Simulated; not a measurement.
# ZrB4C2: from a guess to a relaxed structure, part 4 of 4

Where does this trial cell of ZrB4C2 go when cell and atoms are let free?

DFT PBE, scalar-relativistic, plane waves, PAW.

### Step 6. Changed: xc r2scan, hubbard.sites [{species: Zr, l: d, u_eff: 4.0}], hubbard.double_counting fll, mixing.algorithm broyden, mixing.beta 0.2, ecutwfc left out

Contents of input.yaml:

```yaml
crystal:
  lattice:
    - [-2.6514979705, 2.6514979705, 2.2139654053]
    - [2.6514979705, -2.6514979705, 2.2139654053]
    - [2.6514979705, 2.6514979705, -2.2139654053]
  atoms:
    - { symbol: Zr, position: [0.0, 0.0, 0.0] }
    - { symbol: B, position: [0.3343861948, 0.3343861948, 0.6687723896] }
    - { symbol: B, position: [0.6656138052, 0.3343861948, 0.0] }
    - { symbol: B, position: [0.3343861948, 0.6656138052, 0.0] }
    - { symbol: B, position: [0.6656138052, 0.6656138052, 0.3312276104] }
    - { symbol: C, position: [0.25, 0.75, 0.5] }
    - { symbol: C, position: [0.75, 0.25, 0.5] }
kpoints:
  mp_grid: { grid: [12, 12, 12] }
hamiltonian:
  xc: r2scan
  hubbard: { sites: [{ species: Zr, l: d, u_eff: 4.0 }], double_counting: fll }
scf:
  occupations: { method: gaussian, width: 0.1 }
  mixing: { algorithm: broyden, beta: 0.2 }
output:
  forces: true
  eigenvalues: true
  stress: true
```

The run is started by

```
dft run input.yaml --threads 1 --pin off --max-ram 2048MiB --backend cpu --events-out ev --progress --plain --runs-dir out
```

Log, cut to the lines that bear on the results:

```text
Warning: RAYON_NUM_THREADS=1 ignored (pool sized by the plan → 1); use --threads N
Zr: projections on atomic orbitals take those of the free atom [Ar 3d10] 4s2 4p6 4d2 5s2, of charge +0.00 (hamiltonian.pseudopotentials.projection_atoms); the dataset's partial waves leave at most 4.4e-6 of an orbital's norm unspanned inside its sphere
[...]
  atom   5  B      0.02951641     0.02951641     0.00000000
  atom   6  C      0.00000000    -0.00000000     0.00000000
  atom   7  C      0.00000000    -0.00000000     0.00000000
[...]
--- Stress (GPa, compression-positive) ---
        1.624770       0.000000      -0.000000
        0.000000       1.624770      -0.000000
        0.000000       0.000000       7.582398
  P = ⅓ Tr σ = 3.6106 GPa (36.106 kbar)
--- Band table (eV; the first three rows and the last of 163) ---
[... band rows left out ...]
[...]
Occupation matrices written to <dir>
```

It took 68 s on 1 thread of Intel Xeon Platinum 8488C (Sapphire Rapids), shared host; peak memory 0.99 GiB.

| run | ending | energy change | pressure (GPa) | gap (eV) | force (eV/Å) | cycles | time |
| --- | --- | --- | --- | --- | --- | --- | --- |
| step 5 | converged | - | 0.0 | 0.00 | 0.00 | - | 2.9 min |
| variant | converged | not comparable | 3.6 | 0.00 | 0.04 | 14 | 68 s |

A change of functional puts the total energy on another scale; the pressure goes from 0.0 to 3.6 GPa and the largest force goes from 0.00 to 0.04 eV/Å. The Hubbard U and cutoff changed too.

### Step 7. Summary of results

What follows sums up all 4 parts. Changes of volume or cell count from the first structure of part 1.

| quantity | value |
| --- | --- |
| symmetry at the end (tolerance 0.05 Å) | space group I4/mmm (No. 139) |
| conventional cell | a = 5.303 Å, b = 5.303 Å, c = 4.428 Å, α = 90.00°, β = 90.00°, γ = 90.00° |
| volume | 8.89 Å³/atom |
| energy over the elements | +1.76 eV/atom |
| gap on the mesh | none (metal) |

The space group I4/mmm (No. 139) is kept, and the volume per atom shrinks by 15.5 % from the first guess. The formation energy is positive, so the separate elements lie lower. No finished test with a distortion of lower symmetry is shown, so the end may be a saddle point. Other magnetic orders were not searched.
